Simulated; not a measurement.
# CH4ClFMoO3: a spread of methods and bases

How do the results and run time of CH4ClFMoO3 respond when the settings are drawn wide?

Method: the settings change from run to run; program: unnamed code, Gaussian basis.

### Step 1. The geometry

The geometry comes from an earlier relaxation with PBE0-D4 in a triple-zeta def2 set; it is a stationary point, not always the lowest conformer. Mo takes a core potential in def2 sets; no spin-orbit term is included.

SMILES `C[O][Mo](=[O])([OH])([F])[Cl]`, 11 atoms, charge 0, spin multiplicity 1.

Atoms are counted from 1 here; the program's logs count them from 0.

Bond lengths: C1–O2 1.398 Å, C1–H8 1.095 Å, C1–H9 1.095 Å, C1–H10 1.091 Å, O2–Mo3 1.829 Å, Mo3–O4 1.653 Å, Mo3–O5 1.897 Å, Mo3–F6 1.874 Å, Mo3–Cl7 2.290 Å, O5–H11 0.963 Å. Angles: O2–C1–H8 109.4°, O2–C1–H9 109.1°, O2–C1–H10 108.9°, H8–C1–H9 109.4°, H8–C1–H10 109.9°, H9–C1–H10 110.2°, C1–O2–Mo3 134.9°, O2–Mo3–O4 101.4°, O2–Mo3–O5 84.2°, O2–Mo3–F6 157.3°, O2–Mo3–Cl7 91.0°, O4–Mo3–O5 113.6°, O4–Mo3–F6 100.6°, O4–Mo3–Cl7 111.8°, O5–Mo3–F6 81.8°, O5–Mo3–Cl7 134.4°, F6–Mo3–Cl7 86.1°, Mo3–O5–H11 113.8°.

### Step 2. wB97X/def2-mTZVP

Set apart from the defaults: a point charge of 1.00 e beside it.

Contents of in.yaml:

```yaml
crystal:
  periodic: [false, false, false]
  atoms:
    - {symbol: C, position_ang: [0.312096, -1.804231, -0.147358]}
    - {symbol: O, position_ang: [-0.511893, -0.804023, 0.377500]}
    - {symbol: Mo, position_ang: [-0.424967, 1.020416, 0.475552]}
    - {symbol: O, position_ang: [-1.956320, 1.394696, 0.972564]}
    - {symbol: O, position_ang: [-0.241495, 0.922422, -1.409807]}
    - {symbol: F, position_ang: [0.271917, 2.735335, 0.184747]}
    - {symbol: Cl, position_ang: [1.034670, 0.896988, 2.235407]}
    - {symbol: H, position_ang: [1.219169, -1.885181, 0.461343]}
    - {symbol: H, position_ang: [0.586497, -1.540264, -1.174205]}
    - {symbol: H, position_ang: [-0.228498, -2.751403, -0.134331]}
    - {symbol: H, position_ang: [0.004227, 1.758346, -1.820812]}
basis:
  gaussian: {orbitals: def2-mTZVP, point_charges: [{charge: 1.00, position_ang: [4.972, 0.732, 0.087]}]}
hamiltonian: {xc: {name: wB97X}}
output: {forces: true}
```

Command:

```bash
$ dft run in.yaml --threads 4 --pin off --events-out ev --progress --plain --max-ram 11315MiB
```

The program printed, cut to the lines that bear on the results:

```text
Functional definition: wB97X
  name "wB97X"
  cite "Chai & Head-Gordon, J. Chem. Phys. 128, 084106 (2008) doi:10.1063/1.2834918"
  cite "Becke, J. Chem. Phys. 107, 8554 (1997) doi:10.1063/1.475007"
[...]
  # The coefficients of nought are those of the uniform gas.
[...]
      + exact_x_lr(omega)
[...]
      + integral(e_c_pw_opposite_spin*poly(b97_u_opposite, 1, cos1, cos2, cos3, cos4))
1528 factors; their error is unknown
461 factors; integrals over basis functions are off by at most 1.0e-5 eV
[...]
mean field -24344.28622276 eV, -894.6360175366 hartree, gradient 7.0e-5 eV, S^2 0.000000; 0 other end points of the search recorded, 0 dependent functions left out
[...]
reference -24344.28616627 eV, -894.6360154605 hartree; 37, 37 occupied and 140, 140 virtual orbitals, 1528 factors
Total energy: -24344.28616627 eV, -894.6360154605 hartree
Atom 0 at     0.312096    -1.804231    -0.147358 Å, force     0.190015    -0.258131    -0.201626 eV/Å
Atom 1 at    -0.511893    -0.804023     0.377500 Å, force    -0.229177    -0.156516     0.205758 eV/Å
Atom 2 at    -0.424967     1.020416     0.475552 Å, force    -1.406986    -0.274806     0.124664 eV/Å
Atom 3 at    -1.956320     1.394696     0.972564 Å, force     0.224605    -0.054448    -0.083586 eV/Å
Atom 4 at    -0.241495     0.922422    -1.409807 Å, force     0.225940    -0.102752    -0.447422 eV/Å
Atom 5 at     0.271917     2.735335     0.184747 Å, force     0.479135     0.707101    -0.134088 eV/Å
Atom 6 at     1.034670     0.896988     2.235407 Å, force     0.703506    -0.053112     0.509858 eV/Å
Atom 7 at     1.219169    -1.885181     0.461343 Å, force    -0.043606    -0.041204     0.046361 eV/Å
Atom 8 at     0.586497    -1.540264    -1.174205 Å, force    -0.064991    -0.024711     0.001633 eV/Å
Atom 9 at    -0.228498    -2.751403    -0.134331 Å, force     0.074618     0.052695    -0.006140 eV/Å
Atom 10 at     0.004227     1.758346    -1.820812 Å, force    -0.094768     0.139933    -0.094092 eV/Å
Dipole moment:    -0.150453    -0.589088    -0.431262 e Å
```

It took 3.7 s on 4 threads of AMD EPYC 9R45, shared host; peak memory 0.79 GiB.

Largest force 1.439 eV/Å, dipole 3.58 D.

### Step 3. SPW92/def2-mTZVPP

Edit in.yaml of step 2 so:

```diff
@@ -15,4 +15,4 @@
 basis:
-  gaussian: {orbitals: def2-mTZVP, point_charges: [{charge: 1.00, position_ang: [4.972, 0.732, 0.087]}]}
-hamiltonian: {xc: {name: wB97X}}
+  gaussian: {orbitals: def2-mTZVPP}
+hamiltonian: {xc: {name: SPW92}}
 output: {forces: true}
```

The command is unchanged.

The program printed, cut to the lines that bear on the results:

```text
Functional definition: SPW92
  name "SPW92"
  cite "Dirac, Proc. Camb. Phil. Soc. 26, 376 (1930) doi:10.1017/S0305004100016108"
  cite "Slater, Phys. Rev. 81, 385 (1951) doi:10.1103/PhysRev.81.385"
  cite "Perdew & Wang, Phys. Rev. B 45, 13244 (1992) doi:10.1103/PhysRevB.45.13244"
[...]
1578 factors; their error is unknown
[...]
mean field -24234.44137587 eV, -890.5992938690 hartree, gradient 2.4e-5 eV, S^2 0.000000; 0 other end points of the search recorded, 0 dependent functions left out
[...]
reference -24234.44144046 eV, -890.5992962423 hartree; 37, 37 occupied and 158, 158 virtual orbitals, 1578 factors
Total energy: -24234.44144046 eV, -890.5992962423 hartree
Atom 0 at     0.312096    -1.804231    -0.147358 Å, force    -0.421279     0.433861     0.272569 eV/Å
Atom 1 at    -0.511893    -0.804023     0.377500 Å, force     0.063810    -1.001979    -0.172979 eV/Å
Atom 2 at    -0.424967     1.020416     0.475552 Å, force     1.730167    -0.067381    -0.090476 eV/Å
Atom 3 at    -1.956320     1.394696     0.972564 Å, force    -1.944254     0.460545     0.613696 eV/Å
Atom 4 at    -0.241495     0.922422    -1.409807 Å, force    -0.172479    -0.738831    -0.188822 eV/Å
Atom 5 at     0.271917     2.735335     0.184747 Å, force     0.168074     0.430476    -0.121769 eV/Å
Atom 6 at     1.034670     0.896988     2.235407 Å, force     0.104123    -0.016538     0.120236 eV/Å
Atom 7 at     1.219169    -1.885181     0.461343 Å, force     0.338284     0.009924     0.223860 eV/Å
Atom 8 at     0.586497    -1.540264    -1.174205 Å, force     0.104086     0.166747    -0.386474 eV/Å
Atom 9 at    -0.228498    -2.751403    -0.134331 Å, force    -0.185063    -0.341235     0.001678 eV/Å
Atom 10 at     0.004227     1.758346    -1.820812 Å, force     0.214530     0.664411    -0.271518 eV/Å
Dipole moment:     0.245641    -0.588092    -0.425906 e Å
```

Wall time 0.9 s (4 threads of AMD EPYC 9R45, shared host).

Largest force 2.090 eV/Å, dipole 3.68 D.

### Step 4. r2SCAN0/def2-TZVP

Set apart from the defaults: multiplicity 3, a point charge of 2.00 e beside it.

Edit in.yaml of step 3 so:

```diff
@@ -15,4 +15,4 @@
 basis:
-  gaussian: {orbitals: def2-mTZVPP}
-hamiltonian: {xc: {name: SPW92}}
-output: {forces: true}
+  gaussian: {orbitals: def2-TZVP, point_charges: [{charge: 2.00, position_ang: [4.470, 0.936, 0.803]}]}
+magnetization: {spin_polarized: true, initial_magnetization: 2}
+hamiltonian: {xc: {name: r2SCAN0}}
```

Same command.

The program printed, cut to the lines that bear on the results:

```text
Functional definition: r2SCAN0
  name "r2SCAN0"
  cite "Bursch, Neugebauer, Ehlert & Grimme, J. Chem. Phys. 156, 134105 (2022) doi:10.1063/5.0086040"
  cite "Furness, Kaplan, Ning, Perdew & Sun, J. Phys. Chem. Lett. 11, 8208 (2020) doi:10.1021/acs.jpclett.0c02405"
  cite "Furness, Kaplan, Ning, Perdew & Sun, J. Phys. Chem. Lett. 11, 9248 (2020) doi:10.1021/acs.jpclett.0c03077"
  parent r2scan
[...]
1611 factors; their error is unknown
[...]
mean field -24338.75452052 eV, -894.4327312288 hartree, gradient 6.9e-6 eV, S^2 2.040880; 6 other end points of the search recorded, 0 dependent functions left out
reference -24338.75454882 eV, -894.4327322687 hartree; 38, 36 occupied and 218, 220 virtual orbitals, 1611 factors
Total energy: -24338.75454882 eV, -894.4327322687 hartree
```

Run time: 25 s. Hardware: 4 threads of AMD EPYC 9R45, shared host; peak memory 1.7 GiB.

⟨S²⟩ 2.041.

### Step 5. rPW86-PBE/x2c-TZVPPall

Edit in.yaml of step 4 so:

```diff
@@ -15,4 +15,4 @@
 basis:
-  gaussian: {orbitals: def2-TZVP, point_charges: [{charge: 2.00, position_ang: [4.470, 0.936, 0.803]}]}
-magnetization: {spin_polarized: true, initial_magnetization: 2}
-hamiltonian: {xc: {name: r2SCAN0}}
+  gaussian: {orbitals: x2c-TZVPPall}
+hamiltonian: {xc: {name: rPW86-PBE}}
+output: {forces: true}
```

Same command.

The program printed, cut to the lines that bear on the results:

```text
Functional definition: rPW86-PBE
  name "rPW86-PBE"
  cite "Murray, Lee & Langreth, J. Chem. Theory Comput. 5, 2754 (2009) doi:10.1021/ct900365q"
  cite "Perdew, Burke & Ernzerhof, Phys. Rev. Lett. 77, 3865 (1996) doi:10.1103/PhysRevLett.77.3865"
  parent pbe
[...]
1853 factors; their error is unknown
[...]
mean field -132766.46222653 eV, -4879.0774944845 hartree, gradient 2.1e-5 eV, S^2 0.000000; 0 other end points of the search recorded, 0 dependent functions left out
[...]
reference -132766.46239267 eV, -4879.0775005903 hartree; 51, 51 occupied and 281, 281 virtual orbitals, 1853 factors
Total energy: -132766.46239267 eV, -4879.0775005903 hartree
Relativity: scalar
Atom 0 at     0.312096    -1.804231    -0.147358 Å, force     0.268127    -0.467027    -0.180507 eV/Å
Atom 1 at    -0.511893    -0.804023     0.377500 Å, force    -0.464635    -0.958663     0.139171 eV/Å
Atom 2 at    -0.424967     1.020416     0.475552 Å, force     1.236563     0.140930     0.231627 eV/Å
Atom 3 at    -1.956320     1.394696     0.972564 Å, force    -2.149611     0.517358     0.705086 eV/Å
Atom 4 at    -0.241495     0.922422    -1.409807 Å, force    -0.001437    -0.421252    -1.042255 eV/Å
Atom 5 at     0.271917     2.735335     0.184747 Å, force     0.390344     1.038635    -0.146954 eV/Å
Atom 6 at     1.034670     0.896988     2.235407 Å, force     0.471525    -0.041184     0.584739 eV/Å
Atom 7 at     1.219169    -1.885181     0.461343 Å, force     0.115675    -0.026668     0.049029 eV/Å
Atom 8 at     0.586497    -1.540264    -1.174205 Å, force     0.052931     0.004472    -0.114417 eV/Å
Atom 9 at    -0.228498    -2.751403    -0.134331 Å, force    -0.028934    -0.128323    -0.014717 eV/Å
Atom 10 at     0.004227     1.758346    -1.820812 Å, force     0.109452     0.341722    -0.210803 eV/Å
Dipole moment:     0.238223    -0.558763    -0.395881 e Å
```

It took 5.5 s on 4 threads of AMD EPYC 9R45, shared host; peak memory 0.77 GiB.

Largest force 2.321 eV/Å, dipole 3.48 D.

### Step 6. wPBEh/ANO-RCC-VTZP

Set apart from the defaults: charge -1, multiplicity 2, atoms shaken by 0.15 Å.

Contents of in.yaml:

```yaml
crystal:
  periodic: [false, false, false]
  atoms:
    - {symbol: C, position_ang: [0.431702, -1.783456, -0.202104]}
    - {symbol: O, position_ang: [-0.374760, -0.905288, 0.551891]}
    - {symbol: Mo, position_ang: [-0.415930, 1.122170, 0.343702]}
    - {symbol: O, position_ang: [-2.086316, 1.241550, 1.046510]}
    - {symbol: O, position_ang: [-0.274076, 0.982509, -1.213656]}
    - {symbol: F, position_ang: [0.411741, 2.602073, 0.269403]}
    - {symbol: Cl, position_ang: [1.247742, 1.084560, 2.218908]}
    - {symbol: H, position_ang: [1.267383, -1.979001, 0.437119]}
    - {symbol: H, position_ang: [0.629000, -1.320529, -1.073620]}
    - {symbol: H, position_ang: [-0.444353, -2.784284, -0.076278]}
    - {symbol: H, position_ang: [-0.310364, 1.784054, -1.649009]}
basis:
  gaussian: {orbitals: ANO-RCC-VTZP}
total_charge: -1
magnetization: {spin_polarized: true, initial_magnetization: 1}
hamiltonian: {xc: {name: wPBEh}}
```

The command is unchanged.

The program printed, cut to the lines that bear on the results:

```text
Functional definition: wPBEh
  name "wPBEh"
  cite "Heyd, Scuseria & Ernzerhof, J. Chem. Phys. 118, 8207 (2003) doi:10.1063/1.1564060"
  cite "Krukau, Vydrov, Izmaylov & Scuseria, J. Chem. Phys. 125, 224106 (2006) doi:10.1063/1.2404663"
  cite "Heyd & Scuseria, J. Chem. Phys. 120, 7274 (2004) doi:10.1063/1.1668634"
  cite "Ernzerhof & Perdew, J. Chem. Phys. 109, 3313 (1998) doi:10.1063/1.476928"
  cite "Perdew, Burke & Ernzerhof, Phys. Rev. Lett. 77, 3865 (1996) doi:10.1103/PhysRevLett.77.3865"
  parent pbe
[...]
2416 factors; their error is unknown
139 factors; integrals over basis functions are off by at most 2.1e-6 eV
[...]
mean field -132676.27199759 eV, -4875.7630647044 hartree, gradient 4.9e-5 eV, S^2 0.755751; 4 other end points of the search recorded, 0 dependent functions left out
reference -132676.27209057 eV, -4875.7630681213 hartree; 52, 51 occupied and 256, 257 virtual orbitals, 2416 factors
Total energy: -132676.27209057 eV, -4875.7630681213 hartree
Relativity: scalar
```

Wall time 20 s (4 threads of AMD EPYC 9R45, shared host); peak memory 2.5 GiB.

⟨S²⟩ 0.756.

### Step 7. CAM-B3LYP/def2-SVP

Options: D3(BJ) with three-body dispersion.

Contents of in.yaml:

```yaml
crystal:
  periodic: [false, false, false]
  atoms:
    - {symbol: C, position_ang: [0.312096, -1.804231, -0.147358]}
    - {symbol: O, position_ang: [-0.511893, -0.804023, 0.377500]}
    - {symbol: Mo, position_ang: [-0.424967, 1.020416, 0.475552]}
    - {symbol: O, position_ang: [-1.956320, 1.394696, 0.972564]}
    - {symbol: O, position_ang: [-0.241495, 0.922422, -1.409807]}
    - {symbol: F, position_ang: [0.271917, 2.735335, 0.184747]}
    - {symbol: Cl, position_ang: [1.034670, 0.896988, 2.235407]}
    - {symbol: H, position_ang: [1.219169, -1.885181, 0.461343]}
    - {symbol: H, position_ang: [0.586497, -1.540264, -1.174205]}
    - {symbol: H, position_ang: [-0.228498, -2.751403, -0.134331]}
    - {symbol: H, position_ang: [0.004227, 1.758346, -1.820812]}
basis:
  gaussian: {orbitals: def2-SVP}
hamiltonian: {xc: {name: CAM-B3LYP}, dispersion: d3bjatm}
```

The command is unchanged.

The program printed, cut to the lines that bear on the results:

```text
Functional definition: CAM-B3LYP
  name "CAM-B3LYP"
  cite "Yanai, Tew & Handy, Chem. Phys. Lett. 393, 51 (2004) doi:10.1016/j.cplett.2004.06.011"
  cite "Iikura, Tsuneda, Yanai & Hirao, J. Chem. Phys. 115, 3540 (2001) doi:10.1063/1.1383587"
  cite "Becke, Phys. Rev. A 38, 3098 (1988) doi:10.1103/PhysRevA.38.3098"
  cite "Lee, Yang & Parr, Phys. Rev. B 37, 785 (1988) doi:10.1103/PhysRevB.37.785"
  cite "Vosko, Wilk & Nusair, Can. J. Phys. 58, 1200 (1980) doi:10.1139/p80-159"
[...]
  # Exact exchange under (alpha + beta erf(omega r))/r, Becke's under what is left of 1/r.
[...]
1497 factors; their error is unknown
363 factors; integrals over basis functions are off by at most 9.2e-6 eV
[...]
mean field -24327.56733167 eV, -894.0216096216 hartree, gradient 5.6e-5 eV, S^2 0.000000; 0 other end points of the search recorded, 0 dependent functions left out
reference -24327.56749206 eV, -894.0216155157 hartree; 37, 37 occupied and 102, 102 virtual orbitals, 1497 factors
Total energy: -24327.83968744 eV, -894.0316185115 hartree
```

Run time: 1 s. Hardware: 4 threads of AMD EPYC 9R45, shared host.

### Step 8. revPBE0/x2c-TZVPPall

Edit in.yaml of step 7 so:

```diff
@@ -15,3 +15,3 @@
 basis:
-  gaussian: {orbitals: def2-SVP}
-hamiltonian: {xc: {name: CAM-B3LYP}, dispersion: d3bjatm}
+  gaussian: {orbitals: x2c-TZVPPall}
+hamiltonian: {xc: {name: revPBE0}}
```

Same command.

The program printed, cut to the lines that bear on the results:

```text
Functional definition: revPBE0
  name "revPBE0"
  cite "Zhang & Yang, Phys. Rev. Lett. 80, 890 (1998) doi:10.1103/PhysRevLett.80.890"
  cite "Adamo & Barone, J. Chem. Phys. 110, 6158 (1999) doi:10.1063/1.478522"
  cite "Perdew, Burke & Ernzerhof, Phys. Rev. Lett. 77, 3865 (1996) doi:10.1103/PhysRevLett.77.3865"
[...]
1938 factors; their error is unknown
[...]
mean field -132692.14487068 eV, -4876.3463820314 hartree, gradient 4.0e-5 eV, S^2 0.000000; 0 other end points of the search recorded, 0 dependent functions left out
reference -132692.14493755 eV, -4876.3463844886 hartree; 51, 51 occupied and 281, 281 virtual orbitals, 1938 factors
Total energy: -132692.14493755 eV, -4876.3463844886 hartree
Relativity: scalar
```

Run time: 3.4 s. Hardware: 4 threads of AMD EPYC 9R45, shared host; peak memory 1.1 GiB.

### Step 9. PBEsol/cc-pVTZ-DK

Set apart from the defaults: charge +1, multiplicity 2, atoms shaken by 0.15 Å, the search for lower states set to full.

Contents of in.yaml:

```yaml
crystal:
  periodic: [false, false, false]
  atoms:
    - {symbol: C, position_ang: [0.065374, -1.947768, -0.031876]}
    - {symbol: O, position_ang: [-0.360716, -0.872072, 0.439381]}
    - {symbol: Mo, position_ang: [-0.650715, 1.055296, 0.308362]}
    - {symbol: O, position_ang: [-2.032416, 1.362735, 0.819319]}
    - {symbol: O, position_ang: [-0.403078, 0.704787, -1.225147]}
    - {symbol: F, position_ang: [0.322799, 2.697972, 0.157309]}
    - {symbol: Cl, position_ang: [1.143924, 1.026270, 2.441678]}
    - {symbol: H, position_ang: [1.198455, -1.814665, 0.735910]}
    - {symbol: H, position_ang: [0.598649, -1.694586, -1.302181]}
    - {symbol: H, position_ang: [-0.455038, -2.785200, -0.217077]}
    - {symbol: H, position_ang: [-0.003448, 1.781445, -2.170167]}
basis:
  gaussian: {orbitals: cc-pVTZ-DK}
total_charge: 1
magnetization: {spin_polarized: true, initial_magnetization: 1}
hamiltonian: {xc: {name: PBEsol}}
scf: {lower_state_search: full}
```

Same command.

The program printed, cut to the lines that bear on the results:

```text
Functional definition: PBEsol
  name "PBEsol"
  cite "Perdew et al., Phys. Rev. Lett. 100, 136406 (2008) doi:10.1103/PhysRevLett.100.136406"
  cite "Perdew, Burke & Ernzerhof, Phys. Rev. Lett. 77, 3865 (1996) doi:10.1103/PhysRevLett.77.3865"
  parent pbesol
[...]
1930 factors; their error is unknown
[...]
mean field -132546.86743266 eV, -4871.0075346566 hartree, gradient 4.5e-6 eV, S^2 0.779358; 16 other end points of the search recorded, 0 dependent functions left out
reference -132546.86750493 eV, -4871.0075373125 hartree; 51, 50 occupied and 266, 267 virtual orbitals, 1930 factors
Total energy: -132546.86750493 eV, -4871.0075373125 hartree
Relativity: scalar
```

It took 33 s on 4 threads of AMD EPYC 9R45, shared host; peak memory 1.7 GiB.

⟨S²⟩ 0.779.

### Step 10. PBE-QIDH/def2-SVPD

Set apart from the defaults: atoms shaken by 0.03 Å.

Contents of in.yaml:

```yaml
crystal:
  periodic: [false, false, false]
  atoms:
    - {symbol: C, position_ang: [0.307762, -1.862635, -0.132423]}
    - {symbol: O, position_ang: [-0.507486, -0.822308, 0.366229]}
    - {symbol: Mo, position_ang: [-0.421236, 0.981176, 0.486641]}
    - {symbol: O, position_ang: [-1.938387, 1.375742, 1.007462]}
    - {symbol: O, position_ang: [-0.295215, 0.926221, -1.362898]}
    - {symbol: F, position_ang: [0.321779, 2.702372, 0.151741]}
    - {symbol: Cl, position_ang: [1.077225, 0.905244, 2.246701]}
    - {symbol: H, position_ang: [1.174872, -1.899261, 0.445244]}
    - {symbol: H, position_ang: [0.590819, -1.540019, -1.162301]}
    - {symbol: H, position_ang: [-0.327325, -2.743902, -0.146993]}
    - {symbol: H, position_ang: [0.014026, 1.772850, -1.881340]}
basis:
  gaussian: {orbitals: def2-SVPD}
hamiltonian: {xc: {name: PBE-QIDH}}
```

Same command.

The program printed, cut to the lines that bear on the results:

```text
Functional definition: PBE-QIDH
  name "PBE-QIDH"
  cite "Brémond, Sancho-García, Pérez-Jiménez & Adamo, J. Chem. Phys. 141, 031101 (2014) doi:10.1063/1.4890314"
  cite "Perdew, Burke & Ernzerhof, Phys. Rev. Lett. 77, 3865 (1996) doi:10.1103/PhysRevLett.77.3865"
[...]
1974 factors; integrals over basis functions are off by at most 1.0e-3 eV
[...]
mean field -24291.88272704 eV, -892.7102245893 hartree, gradient 6.6e-6 eV, S^2 0.000000; 0 other end points of the search recorded, 0 dependent functions left out
10 core orbitals not correlated: weight in the atoms' cores, before any rotation towards them, 1.000 or more for the frozen orbitals, at most 0.000 for the correlated occupied ones
reference -24291.88274530 eV, -892.7102252602 hartree; 27, 27 occupied and 168, 168 virtual orbitals, 1974 factors
second order -49.69040912 eV of doubles, -0.00000000 eV of singles
Total energy: -24308.44621501 eV, -893.3189215448 hartree
```

Run time: 3.2 s. Hardware: 4 threads of AMD EPYC 9R45, shared host; peak memory 0.75 GiB.

### Step 11. The runs in one table

```
                 level  charge  multiplicity               geometry  functions  energy (eV)   time
      wB97X/def2-mTZVP       0             1  relaxed, point charge        177   -24344.286  3.7 s
     SPW92/def2-mTZVPP       0             1                relaxed        195   -24234.441  0.9 s
     r2SCAN0/def2-TZVP       0             3  relaxed, point charge        256   -24338.755   25 s
rPW86-PBE/x2c-TZVPPall       0             1                relaxed        332  -132766.462  5.5 s
    wPBEh/ANO-RCC-VTZP      -1             2                 shaken        308  -132676.272   20 s
    CAM-B3LYP/def2-SVP       0             1                relaxed        139   -24327.840    1 s
  revPBE0/x2c-TZVPPall       0             1                relaxed        332  -132692.145  3.4 s
     PBEsol/cc-pVTZ-DK       1             2                 shaken        317  -132546.868   33 s
    PBE-QIDH/def2-SVPD       0             1                 shaken        205   -24308.446  3.2 s
```

### Step 12. Results

```
                                         quantity                     value
                                             runs                         9
                                         quickest  SPW92/def2-mTZVPP, 0.9 s
                                          slowest   PBEsol/cc-pVTZ-DK, 33 s
spread of total energies, same state and geometry               108532.0 eV
                  dipole, same state and geometry            3.48 to 3.68 D
```

In words: Run time spans a factor of 36, from SPW92/def2-mTZVPP to PBEsol/cc-pVTZ-DK. The jobs differ in tasks and options as well as level. The totals spread over 108532 eV; they can't be compared across methods or bases. Some of these runs are scalar-relativistic and others not, which shifts the totals of all-electron atoms past neon by several eV an atom and more; core potentials, where a basis has them, take the core out of the total altogether. At the PBE0-D4/def2-TZVP geometry and in the same state, the sound runs without point charges leave forces up to 2.32 eV/Å (rPW86-PBE/x2c-TZVPPall).
